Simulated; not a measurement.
# C2H6Ge: a spread of methods and bases

Aim: run C2H6Ge under a spread of inputs, and see what each costs and gives.

Program: an electronic-structure code, Gaussian basis. Level of theory: the settings change from run to run. These are calculated values, not measurements.

## Step 1: The geometry

An earlier PBE0-D4 in a triple-zeta def2 set relaxation fixed the geometry.

SMILES `C=[CH][GeH3]`, 9 atoms, charge 0, spin multiplicity 1.

Atoms are counted from 1 here; the program's logs count them from 0.

Bond lengths: C1–C2 1.327 Å, C1–H4 1.086 Å, C1–H5 1.087 Å, C2–Ge3 1.938 Å, C2–H6 1.088 Å, Ge3–H7 1.539 Å, Ge3–H8 1.538 Å, Ge3–H9 1.539 Å. Angles: C2–C1–H4 122.0°, C2–C1–H5 121.9°, H4–C1–H5 116.1°, C1–C2–Ge3 123.1°, C1–C2–H6 118.8°, Ge3–C2–H6 118.1°, C2–Ge3–H7 110.6°, C2–Ge3–H8 108.6°, C2–Ge3–H9 110.6°, H7–Ge3–H8 109.5°, H7–Ge3–H9 108.0°, H8–Ge3–H9 109.5°.

## Step 2: r2SCAN0/STO-3G

Options: a point charge of 2.00 e beside it, D3(BJ) with three-body dispersion, high accuracy.

Contents of in.yaml:

```yaml
crystal:
  periodic: [false, false, false]
  atoms:
    - {symbol: C, position_ang: [-0.771401, 0.825445, -1.091141]}
    - {symbol: C, position_ang: [0.063860, 0.755049, -0.061888]}
    - {symbol: Ge, position_ang: [0.543391, -0.913917, 0.798726]}
    - {symbol: H, position_ang: [-1.239228, -0.059102, -1.514401]}
    - {symbol: H, position_ang: [-1.026998, 1.772127, -1.559635]}
    - {symbol: H, position_ang: [0.503131, 1.673927, 0.320650]}
    - {symbol: H, position_ang: [2.061773, -1.150765, 0.712597]}
    - {symbol: H, position_ang: [-0.196937, -2.060911, 0.091120]}
    - {symbol: H, position_ang: [0.150911, -0.888253, 2.286772]}
basis:
  gaussian: {orbitals: STO-3G, point_charges: [{charge: 2.00, position_ang: [5.334, -0.507, 0.668]}]}
hamiltonian: {xc: {name: r2SCAN0}, dispersion: d3bjatm}
accuracy: high
output: {forces: true}
```

Started as:

```console
$ dft run in.yaml --threads 2 --pin off --events-out ev --progress --plain --max-ram 31744MiB --backend cpu
```

Log, shortened:

```text
Functional definition: r2SCAN0
  name "r2SCAN0"
  cite "Bursch, Neugebauer, Ehlert & Grimme, J. Chem. Phys. 156, 134105 (2022) doi:10.1063/5.0086040"
  cite "Furness, Kaplan, Ning, Perdew & Sun, J. Phys. Chem. Lett. 11, 8208 (2020) doi:10.1021/acs.jpclett.0c02405"
  cite "Furness, Kaplan, Ning, Perdew & Sun, J. Phys. Chem. Lett. 11, 9248 (2020) doi:10.1021/acs.jpclett.0c03077"
  parent r2scan
[...]
573 factors; integrals over basis functions are off by at most 4.2e-9 eV
[...]
mean field -58013.93025786 eV, -2131.9726137222 hartree, gradient 3.1e-8 eV, S^2 0.000000; 0 other end points of the search recorded, 0 dependent functions left out
[...]
reference -58013.93025826 eV, -2131.9726137366 hartree; 25, 25 occupied and 9, 9 virtual orbitals, 573 factors
Total energy: -58013.97969981 eV, -2131.9744306801 hartree
Atom 0 at    -0.771401     0.825445    -1.091141 Å, force     0.216767    -0.040296     0.231057 eV/Å
Atom 1 at     0.063860     0.755049    -0.061888 Å, force     0.778429    -1.744681     0.712068 eV/Å
Atom 2 at     0.543391    -0.913917     0.798726 Å, force    -0.630878    -0.391844     0.238131 eV/Å
Atom 3 at    -1.239228    -0.059102    -1.514401 Å, force    -0.149662    -0.142895    -0.149166 eV/Å
Atom 4 at    -1.026998     1.772127    -1.559635 Å, force    -0.132900     0.217002    -0.105214 eV/Å
Atom 5 at     0.503131     1.673927     0.320650 Å, force    -0.029350     0.203347     0.043974 eV/Å
Atom 6 at     2.061773    -1.150765     0.712597 Å, force    -1.891239     0.416430     0.134112 eV/Å
Atom 7 at    -0.196937    -2.060911     0.091120 Å, force     1.263523     1.590466     1.005338 eV/Å
Atom 8 at     0.150911    -0.888253     2.286772 Å, force     0.771672    -0.061518    -2.103570 eV/Å
Dipole moment:    -0.260150     0.037391    -0.065390 e Å
```

It took 2.4 s on 2 threads, shared host.

Largest force 2.266 eV/Å, dipole 1.30 D.

## Step 3: SPW92/def2-mTZVPP

Options: atoms shaken by 0.15 Å.

Contents of in.yaml:

```yaml
crystal:
  periodic: [false, false, false]
  atoms:
    - {symbol: C, position_ang: [-0.726076, 0.824475, -1.017771]}
    - {symbol: C, position_ang: [0.088871, 0.712428, 0.049019]}
    - {symbol: Ge, position_ang: [0.651128, -0.751970, 0.979682]}
    - {symbol: H, position_ang: [-1.436132, -0.105203, -1.317451]}
    - {symbol: H, position_ang: [-1.058953, 1.863197, -1.188161]}
    - {symbol: H, position_ang: [0.564504, 1.539165, 0.245201]}
    - {symbol: H, position_ang: [2.174746, -0.956945, 0.988507]}
    - {symbol: H, position_ang: [-0.185338, -2.266268, -0.105958]}
    - {symbol: H, position_ang: [0.276573, -0.982373, 2.263868]}
basis:
  gaussian: {orbitals: def2-mTZVPP}
hamiltonian: {xc: {name: SPW92}}
output: {forces: true}
```

Same command.

Log, shortened:

```text
Functional definition: SPW92
  name "SPW92"
  cite "Dirac, Proc. Camb. Phil. Soc. 26, 376 (1930) doi:10.1017/S0305004100016108"
  cite "Slater, Phys. Rev. 81, 385 (1951) doi:10.1103/PhysRev.81.385"
  cite "Perdew & Wang, Phys. Rev. B 45, 13244 (1992) doi:10.1103/PhysRevB.45.13244"
[...]
1059 factors; their error is unknown
[...]
mean field -58580.19716241 eV, -2152.7825386347 hartree, gradient 2.8e-5 eV, S^2 0.000000; 0 other end points of the search recorded, 0 dependent functions left out
[...]
reference -58580.19719472 eV, -2152.7825398222 hartree; 25, 25 occupied and 79, 79 virtual orbitals, 1059 factors
Total energy: -58580.19719472 eV, -2152.7825398222 hartree
Atom 0 at    -0.726076     0.824475    -1.017771 Å, force    -2.061038    -1.972492     1.488745 eV/Å
Atom 1 at     0.088871     0.712428     0.049019 Å, force    -2.882301    -2.953874    -2.988639 eV/Å
Atom 2 at     0.651128    -0.751970     0.979682 Å, force     0.579735    -3.643059    -4.943405 eV/Å
Atom 3 at    -1.436132    -0.105203    -1.317451 Å, force     1.678677     2.057661     0.271093 eV/Å
Atom 4 at    -1.058953     1.863197    -1.188161 Å, force     0.155647    -0.316508    -0.937514 eV/Å
Atom 5 at     0.564504     1.539165     0.245201 Å, force     2.724886     5.129692     1.594567 eV/Å
Atom 6 at     2.174746    -0.956945     0.988507 Å, force     0.087202     0.075969    -0.220229 eV/Å
Atom 7 at    -0.185338    -2.266268    -0.105958 Å, force     1.238454     2.087516     1.598941 eV/Å
Atom 8 at     0.276573    -0.982373     2.263868 Å, force    -1.521263    -0.464905     4.136442 eV/Å
Dipole moment:    -0.021081     0.288035     0.118134 e Å
```

Run time: 0.75 s. Hardware: 2 threads, shared host.

Largest force 6.168 eV/Å, dipole 1.50 D.

## Step 4: PBE0/def2-TZVPD

This run has multiplicity 3, atoms shaken by 0.08 Å.

Contents of in.yaml:

```yaml
crystal:
  periodic: [false, false, false]
  atoms:
    - {symbol: C, position_ang: [-0.813480, 0.691934, -1.101675]}
    - {symbol: C, position_ang: [0.041782, 0.562489, -0.005366]}
    - {symbol: Ge, position_ang: [0.540823, -0.874735, 0.828350]}
    - {symbol: H, position_ang: [-1.181359, -0.148688, -1.337335]}
    - {symbol: H, position_ang: [-0.933437, 1.819473, -1.542578]}
    - {symbol: H, position_ang: [0.513261, 1.638073, 0.414687]}
    - {symbol: H, position_ang: [1.983977, -1.290283, 0.890111]}
    - {symbol: H, position_ang: [-0.303972, -2.166673, 0.109597]}
    - {symbol: H, position_ang: [0.191109, -1.036262, 2.305313]}
basis:
  gaussian: {orbitals: def2-TZVPD}
magnetization: {spin_polarized: true, initial_magnetization: 2}
hamiltonian: {xc: {name: PBE0}}
output: {forces: true}
```

The command is unchanged.

Log, shortened:

```text
Functional definition: PBE0
  name "PBE0"
  cite "Adamo & Barone, J. Chem. Phys. 110, 6158 (1999) doi:10.1063/1.478522"
  cite "Perdew, Burke & Ernzerhof, Phys. Rev. Lett. 77, 3865 (1996) doi:10.1103/PhysRevLett.77.3865"
  parent pbe
[...]
1080 factors; their error is unknown
[...]
mean field -58674.35725008 eV, -2156.2428580327 hartree, gradient 1.7e-5 eV, S^2 2.010643; 0 other end points of the search recorded, 0 dependent functions left out
[...]
reference -58674.35728393 eV, -2156.2428592767 hartree; 26, 24 occupied and 156, 158 virtual orbitals, 1080 factors
Total energy: -58674.35728393 eV, -2156.2428592767 hartree
Atom 0 at    -0.813480     0.691934    -1.101675 Å, force     0.119156     9.217044    -2.239041 eV/Å
Atom 1 at     0.041782     0.562489    -0.005366 Å, force     3.766266     7.026341     3.472096 eV/Å
Atom 2 at     0.540823    -0.874735     0.828350 Å, force    -0.292116    -5.648349     1.224018 eV/Å
Atom 3 at    -1.181359    -0.148688    -1.337335 Å, force    -3.722224    -5.672839    -2.950675 eV/Å
Atom 4 at    -0.933437     1.819473    -1.542578 Å, force    -0.095951    -3.533770     0.616149 eV/Å
Atom 5 at     0.513261     1.638073     0.414687 Å, force    -1.298312    -2.975415    -0.969331 eV/Å
Atom 6 at     1.983977    -1.290283     0.890111 Å, force     0.871168    -0.014018    -0.260923 eV/Å
Atom 7 at    -0.303972    -2.166673     0.109597 Å, force     0.942031     1.309151     0.669625 eV/Å
Atom 8 at     0.191109    -1.036262     2.305313 Å, force    -0.290017     0.291856     0.438083 eV/Å
Dipole moment:     0.027924     0.283143    -0.046598 e Å
```

Wall time 5.5 s (2 threads, shared host); peak memory 0.53 GiB.

Largest force 9.486 eV/Å, dipole 1.38 D, ⟨S²⟩ 2.011.

## Step 5: wB97M-V/ANO-RCC-VTZP

This run has atoms shaken by 0.15 Å.

Contents of in.yaml:

```yaml
crystal:
  periodic: [false, false, false]
  atoms:
    - {symbol: C, position_ang: [-0.822548, 0.706077, -0.989047]}
    - {symbol: C, position_ang: [-0.002437, 0.859681, -0.401413]}
    - {symbol: Ge, position_ang: [0.439524, -0.693665, 0.863763]}
    - {symbol: H, position_ang: [-1.328809, 0.213702, -1.449786]}
    - {symbol: H, position_ang: [-0.950903, 1.921393, -1.628014]}
    - {symbol: H, position_ang: [0.569025, 1.476577, 0.346158]}
    - {symbol: H, position_ang: [2.054435, -1.178320, 1.005397]}
    - {symbol: H, position_ang: [-0.072137, -1.985663, 0.117941]}
    - {symbol: H, position_ang: [0.243057, -1.180333, 2.266641]}
basis:
  gaussian: {orbitals: ANO-RCC-VTZP}
hamiltonian: {xc: {name: wB97M-V}}
output: {forces: true}
```

Same command.

Log, shortened:

```text
Functional definition: wB97M-V
  name "wB97M-V"
  cite "Mardirossian & Head-Gordon, J. Chem. Phys. 144, 214110 (2016) doi:10.1063/1.4952647"
  cite "Becke, J. Chem. Phys. 107, 8554 (1997) doi:10.1063/1.475007"
  cite "Vydrov & Van Voorhis, J. Chem. Phys. 133, 244103 (2010) doi:10.1063/1.3521275"
  # Of w^i u^j: cxij and so on, Table III.
[...]
  gx(w, u) = 1 - cx + cx01*u + cx10*w
  gss(w, u) = css00 + css04*u^4 + css10*w + css20*w^2 + css43*w^4*u^3
  gos(w, u) = cos00 + cos10*w + (cos20 + cos21*u)*w^2 + (cos60 + cos61*u)*w^6
[...]
      + integral(e_c_pw_mod_opposite_spin*gos(b97_w_opposite, b97_u_opposite)) + vv10(b, c)
1247 factors; their error is unknown
351 factors; integrals over basis functions are off by at most 2.2e-5 eV
[...]
Total energy: -59268.30735267 eV, -2178.0701217089 hartree
Relativity: scalar
Atom 0 at    -0.822548     0.706077    -0.989047 Å, force   -22.494709     9.416571   -19.320978 eV/Å
Atom 1 at    -0.002437     0.859681    -0.401413 Å, force    33.992476     4.254634    30.188855 eV/Å
Atom 2 at     0.439524    -0.693665     0.863763 Å, force     2.356376    -3.837406    -0.968687 eV/Å
Atom 3 at    -1.328809     0.213702    -1.449786 Å, force   -10.288295   -10.735893    -8.322422 eV/Å
Atom 4 at    -0.950903     1.921393    -1.628014 Å, force    -0.604017    -2.422725     0.900501 eV/Å
Atom 5 at     0.569025     1.476577     0.346158 Å, force    -0.720115     1.055265    -2.780142 eV/Å
Atom 6 at     2.054435    -1.178320     1.005397 Å, force    -1.355729     1.003478    -0.598551 eV/Å
Atom 7 at    -0.072137    -1.985663     0.117941 Å, force    -0.025341     0.477835     0.099680 eV/Å
Atom 8 at     0.243057    -1.180333     2.266641 Å, force    -0.860645     0.788240     0.801743 eV/Å
Dipole moment:    -0.205889     0.368441    -0.061772 e Å
```

It took 18 s on 2 threads, shared host; peak memory 0.74 GiB.

Largest force 45.661 eV/Å, dipole 2.05 D.

## Step 6: rPW86-PBE/def2-SVPD

Contents of in.yaml:

```yaml
crystal:
  periodic: [false, false, false]
  atoms:
    - {symbol: C, position_ang: [-0.771401, 0.825445, -1.091141]}
    - {symbol: C, position_ang: [0.063860, 0.755049, -0.061888]}
    - {symbol: Ge, position_ang: [0.543391, -0.913917, 0.798726]}
    - {symbol: H, position_ang: [-1.239228, -0.059102, -1.514401]}
    - {symbol: H, position_ang: [-1.026998, 1.772127, -1.559635]}
    - {symbol: H, position_ang: [0.503131, 1.673927, 0.320650]}
    - {symbol: H, position_ang: [2.061773, -1.150765, 0.712597]}
    - {symbol: H, position_ang: [-0.196937, -2.060911, 0.091120]}
    - {symbol: H, position_ang: [0.150911, -0.888253, 2.286772]}
basis:
  gaussian: {orbitals: def2-SVPD}
hamiltonian: {xc: {name: rPW86-PBE}}
output: {forces: true}
```

Launched as before.

Log, shortened:

```text
Functional definition: rPW86-PBE
  name "rPW86-PBE"
  cite "Murray, Lee & Langreth, J. Chem. Theory Comput. 5, 2754 (2009) doi:10.1021/ct900365q"
  cite "Perdew, Burke & Ernzerhof, Phys. Rev. Lett. 77, 3865 (1996) doi:10.1103/PhysRevLett.77.3865"
  parent pbe
[...]
1131 factors; their error is unknown
[...]
mean field -58707.69833592 eV, -2157.4681203379 hartree, gradient 1.5e-5 eV, S^2 0.000000; 0 other end points of the search recorded, 0 dependent functions left out
[...]
reference -58707.69844582 eV, -2157.4681243768 hartree; 25, 25 occupied and 101, 101 virtual orbitals, 1131 factors
Total energy: -58707.69844582 eV, -2157.4681243768 hartree
Atom 0 at    -0.771401     0.825445    -1.091141 Å, force    -0.427419     0.067744    -0.531952 eV/Å
Atom 1 at     0.063860     0.755049    -0.061888 Å, force     0.412793    -0.097109     0.518444 eV/Å
Atom 2 at     0.543391    -0.913917     0.798726 Å, force     0.074274    -0.161724     0.117169 eV/Å
Atom 3 at    -1.239228    -0.059102    -1.514401 Å, force    -0.204925    -0.343486    -0.192193 eV/Å
Atom 4 at    -1.026998     1.772127    -1.559635 Å, force    -0.112798     0.370987    -0.198970 eV/Å
Atom 5 at     0.503131     1.673927     0.320650 Å, force     0.192109     0.377222     0.171729 eV/Å
Atom 6 at     2.061773    -1.150765     0.712597 Å, force     0.216342    -0.043507    -0.002239 eV/Å
Atom 7 at    -0.196937    -2.060911     0.091120 Å, force    -0.102336    -0.162905    -0.097082 eV/Å
Atom 8 at     0.150911    -0.888253     2.286772 Å, force    -0.048038    -0.007222     0.215093 eV/Å
Dipole moment:    -0.035978     0.104362    -0.061152 e Å
```

Run time: 3.8 s. Hardware: 2 threads, shared host.

Largest force 0.686 eV/Å, dipole 0.61 D.

(Continued in part 2 of 2.)
